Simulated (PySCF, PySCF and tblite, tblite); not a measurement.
# C4H9Br: conformers and averaged spectra, part 4 of 4

PySCF and tblite. Atoms count from 0.

## Step 19: Averages: properties at KT3/pcSseg-1 in chloroform

The job: settings as JSON, then the geometry in Å.

```
{"job": {"study": "conf", "smiles": "CCCCBr", "search": {"seed": 3182, "n_embed": 90, "ff_keep": 18, "window": 3.0, "nmax": 10, "temps": [150, 200, 250, 298.15, 400], "t_ref": 298.15, "order": 0.002}, "level": {"nmr": {"xc": "KT3", "basis": "pcSseg-1", "solvent": "chloroform"}, "sp": {"xc": "B3LYP", "basis": "def2-SVP", "solvent": "chloroform"}, "j": {"xc": "B3LYP", "basis": {"default": "6-31G*", "H": "pcJ-1"}, "nuclei": ["H", "F", "P", "Si", "B"]}}, "kind": "conf"}, "charge": 0, "multiplicity": 1}
C     -1.951933    -0.164920    -0.000136
C     -0.494711    -0.566701    -0.185967
C      0.453442     0.572116     0.181864
C      1.914093     0.195865     0.022344
Br     2.381107    -0.119411    -1.852023
H     -2.608884    -0.989576    -0.264464
H     -2.145666     0.111209     1.034404
H     -2.197146     0.684683    -0.633478
H     -0.273879    -1.437058     0.437510
H     -0.330556    -0.851721    -1.227419
H      0.230565     1.446387    -0.434710
H      0.296619     0.853034     1.227722
H      2.574754     0.993383     0.360136
H      2.151517    -0.727764     0.549219
```

The log of the run:

```text
conformer  sym    E(xTB)   E(DFT)   G(298.15 K)  weight  dipole/D
    1     C1      0.000    0.000    0.000   0.3997    2.338
    2     Cs      0.162    0.225    0.462   0.1833    2.556
    3     C1      0.583    0.726    0.709   0.1208    2.553
    4     C1      0.521    0.055    0.192   0.2889    2.329
    5     C1      1.705    2.131    2.378   0.0072    2.381

mean shielding (ppm) by class
class atoms           150 K      200 K      250 K   298.15 K      400 K
  0 C  0            168.953     168.98    168.987    168.986    168.973
  1 C  1            158.064    158.019    157.957    157.896     157.78
  2 C  2             143.75    143.676    143.616    143.573    143.515
  3 C  3            136.475    136.627    136.727    136.796    136.892
  4 Br 4           2336.859   2334.774   2332.766     2331.0   2327.802
  5 H  5,6,7         30.717     30.718     30.718     30.717     30.715
  6 H  8,9           30.079     30.085      30.09     30.093     30.096
  7 H  10,11         29.921     29.914     29.908     29.903     29.895
  8 H  12,13         27.874     27.884     27.893     27.899     27.908
```

Wall time 3.7 min (1 thread of Arm Neoverse V1, shared host). This counts the runs that the step sums up.

The search (ETKDG and KDG, MMFF94s, GFN2-xTB) embedded 90 structures, kept 5 distinct ones after the force field and 5 after xTB; 5 were carried on (window 3.0 kcal/mol at the search's own energies). Energies: B3LYP/def2-SVP in chloroform with D3(BJ).

The conformers at 298 K:

```
no.  group  mirror pair  ΔE xTB  ΔE DFT    ΔG  weight (%)  μ (D)  C0–C1–C2–C3 (°)  C1–C2–C3–Br4 (°)      A, B, C (GHz)
  1     C1          yes    0.00    0.00  0.00        40.0   2.34              179                66   8.07, 1.23, 1.13
  2     Cs           no    0.16    0.23  0.46        18.3   2.56              180              -180  15.77, 0.92, 0.89
  3     C1          yes    0.58    0.73  0.71        12.1   2.55               66               176  12.29, 1.02, 0.98
  4     C1          yes    0.52    0.06  0.19        28.9   2.33              -65               -63   6.50, 1.43, 1.33
  5     C1          yes    1.71    2.13  2.38         0.7   2.38               66               -86   5.77, 1.65, 1.37
```

Energies in kcal/mol. ΔG holds xTB vibrations and rotation, symmetry numbers and mirror pairs.

Weights (%) by temperature:

```
no.  150 K  200 K  250 K  298 K  400 K
  1   50.4   45.6   42.3   40.0   36.5
  4   30.5   30.3   29.6   28.9   27.5
  2   15.0   16.8   17.8   18.3   18.8
  3    4.1    7.1    9.9   12.1   15.5
  5    0.0    0.1    0.4    0.7    1.7
```

How the weights hang on the way they are made:

```
                                  scheme    1   4   2   3   5  mean μ (D)
                         DFT free energy   40  29  18  12   1        2.40
            DFT energy, symmetry counted   39  35  13  11   1        2.39
                        DFT energy alone   34  31  23  10   1        2.41
            xTB energy, symmetry counted   45  19  17  17   3        2.41
                         xTB free energy   44  15  23  17   2        2.42
                   lowest conformer only  100   0   0   0   0        2.34
                           equal weights   20  20  20  20  20        2.43
conformers found from three starts alone    0  60  38   0   2        2.42
```

Shifts against references run at the same level (1H TMS 31.75, 13C TMS 185.3 ppm of shielding), by class of atoms, at 298 K:

```
     atoms                          environment     no. 1     no. 4     no. 2   average  measured
        C3                 sp3 CH2 bonded to Br      50.5      47.0      47.1      48.5         –
        C2                              sp3 CH2      41.8      39.6      44.6      41.7         –
        C1                              sp3 CH2      28.4      24.1      29.3      27.4         –
        C0                        methyl carbon      17.4      13.9      18.0      16.3         –
  H12, H13  hydrogen on an sp3 CH2 bonded to Br      3.89      3.98      3.62      3.85      3.42
  H10, H11               hydrogen on an sp3 CH2      1.77      1.91      1.80      1.84      1.84
    H8, H9               hydrogen on an sp3 CH2      1.67      1.81      1.37      1.65      1.46
H5, H6, H7          hydrogen on a methyl carbon      1.05      0.95      1.11      1.03      0.93
       Br4                  bromine bonded to C  2331 (σ)  2376 (σ)  2287 (σ)  2331 (σ)         –
```

Measured: solution, not stated per compound (mostly CDCl3 or CCl4); Pretsch, Buehlmann, Badertscher, Structure Determination of Organic Compounds, 4th ed. (2009).

Couplings (Hz, B3LYP/6-31G*+pcJ-1; one pair named for each class), from conformers that hold 100 % of the weight:

```
   pair  bonds  no. 1  no. 4  no. 2  average
H10–H11      2  -14.5  -14.9  -12.8    -14.2
  H5–H6      2  -13.7  -13.8  -13.8    -13.7
  H8–H9      2  -12.9  -14.4  -12.7    -13.4
H12–H13      2  -10.3  -10.6   -9.8    -10.2
 H8–H10      3   12.6    2.9   13.2      8.7
H10–H13      3    8.7    8.9    5.2      7.7
  H5–H8      3    7.6    7.7    7.4      7.6
H10–H12      3    2.9    3.6   13.6      6.4
 H8–H11      3    4.2    8.7    4.1      6.1
```

Effective distances for nuclear Overhauser effects, ⟨r⁻⁶⟩^(−1/6) over all pairs of two classes (Å): H5···H8 2.60; H10···H12 2.60; H8···H10 2.62; H5···H10 2.99; H8···H12 3.02; H5···H12 3.37.

## Step 20: Results

This closing draws on all 4 parts.

| quantity | value |
| --- | --- |
| conformers | 5; the first in weight is no. 1 (C1), 40 % at 298 K |
| root-mean-square dipole | 2.40 D |
| averaged 13C shifts (KT3/pcSseg-1 in chloroform) | 48.5, 41.7, 27.4, 16.3 ppm |
| averaged 1H shifts (KT3/pcSseg-1 in chloroform) | 3.85, 1.84, 1.65, 1.03 ppm |

**Reading.** At 298 K conformer 1 holds 40 % of the ensemble (50 % at 150 K, 36 % at 400 K). Among conformers over 5 %, C1 differs by 5.2 ppm, while the average moves by 0.3 ppm from 150 to 400 K. Against 4 measured 1H shifts the average misses by 0.18 ppm, the leading conformer alone by 0.22 ppm. Vibration is missing from the shifts, so part of that gap is not the functional's. Among vicinal couplings, H10–H12 differs most between the conformers listed (2.9 for no. 1, 3.6 for no. 4, 13.6 for no. 2; average 6.4 Hz). Spin-orbit coupling is left out, which matters at and beside the heavy atoms.
